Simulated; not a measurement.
# TaN (singlet): one geometry, many settings

What do other methods and options give for TaN (singlet) at this geometry, and how long do they take?

Method: the settings change from run to run; program: unnamed code, Gaussian basis.

23 further runs of the same task are left out: 7 for a known fault of the program, 6 that didn't finish, 10 set aside as unsound or not needed. Runs told in other sessions of the task aren't counted.

**1. The geometry**

The geometry is a PBE0/def2-TZVP stationary point (not a proven minimum) of the parent state, kept for this charge and spin. No spin-orbit coupling is included. Elements past krypton take def2 core potentials.

2 atoms, charge 0, spin multiplicity 1.

Atoms are counted from 1 here; the program's logs count them from 0.

Bond lengths: Ta1–N2 1.681 Å.

As a file:

```xyz
2
charge 0, multiplicity 1
Ta    0.00000    0.00000    0.00000
N     0.00000    0.00000    1.68100
```

**2. BCCD(T)/def2-SVP**

File in.yaml:

```yaml
crystal:
  periodic: [false, false, false]
  atoms:
    - {symbol: Ta, position_ang: [0.000000, 0.000000, 0.000000]}
    - {symbol: N, position_ang: [0.000000, 0.000000, 1.681000]}
basis:
  gaussian: {orbitals: def2-SVP}
magnetization: {spin_polarized: false}
hamiltonian: {xc: {name: PBE}}
correlation: {method: bccd_t, electrons: all}
```

Run with:

```console
> dft run in.yaml --threads 1 --pin off --events-out ev --progress --plain --max-ram 2393MiB
```

Output, shortened:

```text
Functional definition: PBE
  name "PBE"
  cite "Perdew, Burke & Ernzerhof, Phys. Rev. Lett. 77, 3865 (1996) doi:10.1103/PhysRevLett.77.3865"
  parent pbe
[...]
457 factors; integrals over basis functions are off by at most 9.6e-4 eV
[...]
mean field -3036.21439597 eV, -111.5788210318 hartree, gradient 2.0e-6 eV, S^2 0.000000; 4 other end points of the search recorded, 0 dependent functions left out; unrestricted orbitals would lower it
reference -3010.34214224 eV, -110.6280332441 hartree; 10, 10 occupied and 36, 36 virtual orbitals, 457 factors
second order -14.14277674 eV of doubles, -0.61237405 eV of singles
cycle   1  -10.38667146 eV  change     4.3e0 eV  update   3.1e-1
[...]
cycle  12  -12.37530537 eV  change   -2.0e-5 eV  update   1.3e-5
perturbative correction -0.84966616 eV, -0.0312246554 hartree
Total energy: -3023.56711376 eV, -111.1140419834 hartree
```

Wall time 4.7 s (1 thread of Arm Neoverse V1, shared host).

From the report: correlation -13.2250 eV; largest double amplitude 0.12.

**3. BCCD(T) on RHF/def2-mTZVP**

in.yaml, as its differences from that of step 2:

```diff
@@ -6,5 +6,4 @@
 basis:
-  gaussian: {orbitals: def2-SVP}
+  gaussian: {orbitals: def2-mTZVP}
 magnetization: {spin_polarized: false}
-hamiltonian: {xc: {name: PBE}}
 correlation: {method: bccd_t, electrons: all}
```

Same command.

Output, shortened:

```text
Functional definition: HF
  name "HF"
  cite "Fock, Z. Phys. 61, 126 (1930) doi:10.1007/BF01340294"
  parent pbe
[...]
588 factors; integrals over basis functions are off by at most 5.9e-4 eV
[...]
mean field -3012.44799664 eV, -110.7054219661 hartree, gradient 2.4e-6 eV, S^2 0.000000; 12 other end points of the search recorded, 0 dependent functions left out; unrestricted orbitals would lower it
determinant -3012.44799664 eV, -110.7054219661 hartree, with singles and doubles -3025.38442645 eV, -111.1808269927 hartree
determinant -3009.89658103 eV, -110.6116591717 hartree, with singles and doubles -3021.37851716 eV, -111.0336125417 hartree
determinant -3006.52288166 eV, -110.4876780066 hartree, with singles and doubles -3018.30787000 eV, -110.9207683400 hartree
determinant -3005.33227915 eV, -110.4439241712 hartree, with singles and doubles -3015.95302661 eV, -110.8342294416 hartree
reference -3012.44799664 eV, -110.7054219661 hartree; 10, 10 occupied and 45, 45 virtual orbitals, 588 factors
second order -13.94219174 eV of doubles, -0.00000000 eV of singles
cycle   1  -12.80712856 eV  change   -4.1e-1 eV  update   3.3e-2
[...]
cycle  11  -12.88639037 eV  change   -4.2e-6 eV  update   5.9e-6
perturbative correction -0.80488487 eV, -0.0295789735 hartree
Total energy: -3026.13927188 eV, -111.2085670508 hartree
```

It took 6 s on 1 thread of Arm Neoverse V1, shared host.

From the report: correlation -13.6913 eV; largest double amplitude 0.11.

**4. CCSDT(Q)/def2-SVP**

in.yaml, as its differences from that of step 3:

```diff
@@ -6,4 +6,6 @@
 basis:
-  gaussian: {orbitals: def2-mTZVP}
+  gaussian: {orbitals: def2-SVP}
 magnetization: {spin_polarized: false}
-correlation: {method: bccd_t, electrons: all}
+hamiltonian: {xc: {name: r2SCAN}}
+correlation: {method: ccsdt_q, electrons: outside_noble_gas}
+output: {forces: true}
```

Launched as before.

Output, shortened:

```text
Functional definition: r2SCAN
  name "r2SCAN"
  cite "Furness, Kaplan, Ning, Perdew & Sun, J. Phys. Chem. Lett. 11, 8208 (2020) doi:10.1021/acs.jpclett.0c02405"
  cite "Furness, Kaplan, Ning, Perdew & Sun, J. Phys. Chem. Lett. 11, 9248 (2020) doi:10.1021/acs.jpclett.0c03077"
  parent r2scan
[...]
836 factors; integrals over basis functions are off by at most 2.4e-7 eV
[...]
a density is far from that of the atoms, so the factors are made again for it
880 factors; integrals over basis functions are off by at most 1.1e-7 eV
[...]
mean field -3036.26591641 eV, -111.5807143732 hartree, gradient 7.8e-7 eV, S^2 0.000000; 5 other end points of the search recorded, 0 dependent functions left out; unrestricted orbitals would lower it
5 core orbitals not correlated: weight in the atoms' cores, before any rotation towards them, 0.979 or more for the frozen orbitals, at most 0.017 for the correlated occupied ones
reference -3010.52251457 eV, -110.6346618049 hartree; 5, 5 occupied and 36, 36 virtual orbitals, 880 factors
second order -10.10645071 eV of doubles, -0.37199065 eV of singles
cycle   1  -7.30378029 eV  change     3.1e0 eV  update   3.0e-1
[...]
cycle  25  -9.36932725 eV  change   -2.3e-7 eV  update   1.7e-7
perturbative correction -0.11172375 eV, -0.0041057721 hartree
[...]
Total energy: -3020.00356557 eV, -110.9830840026 hartree
Atom 0 at     0.000000     0.000000     0.000000 Å, force    -0.000000     0.000000    -1.784718 eV/Å
Atom 1 at     0.000000     0.000000     1.681000 Å, force     0.000000    -0.000000     1.784718 eV/Å
Dipole moment:    -0.000000    -0.000000    -0.615809 e Å
```

It took 2.5 min on 1 thread of Arm Neoverse V1, shared host; peak memory 1.2 GiB.

From the report: correlation -9.4811 eV; T1 0.012; largest double amplitude 0.16. The orbitals are Kohn-Sham ones, so correlation energy and T1 don't compare with those on Hartree-Fock orbitals.

**5. All runs side by side**

```
                                 level         correlated  functions  energy (eV)     time
    BCCD(T)/def2-SVP (on PBE orbitals)                all         46   -3023.5671    4.7 s
             BCCD(T) on RHF/def2-mTZVP                all         55   -3026.1393      6 s
CCSDT(Q)/def2-SVP (on r2SCAN orbitals)  outside noble gas         46   -3020.0036  2.5 min
```

**6. Outcome**

```
quantity                                            value
    runs                                                3
quickest        BCCD(T)/def2-SVP (on PBE orbitals), 4.7 s
 slowest  CCSDT(Q)/def2-SVP (on r2SCAN orbitals), 2.5 min
```

What this shows: Total energies in different bases, with other cores or another treatment of relativity can't be set against each other. CCSDT(Q)/def2-SVP (on r2SCAN orbitals) took 31 times as long as BCCD(T)/def2-SVP (on PBE orbitals); the jobs differ in more than the method.
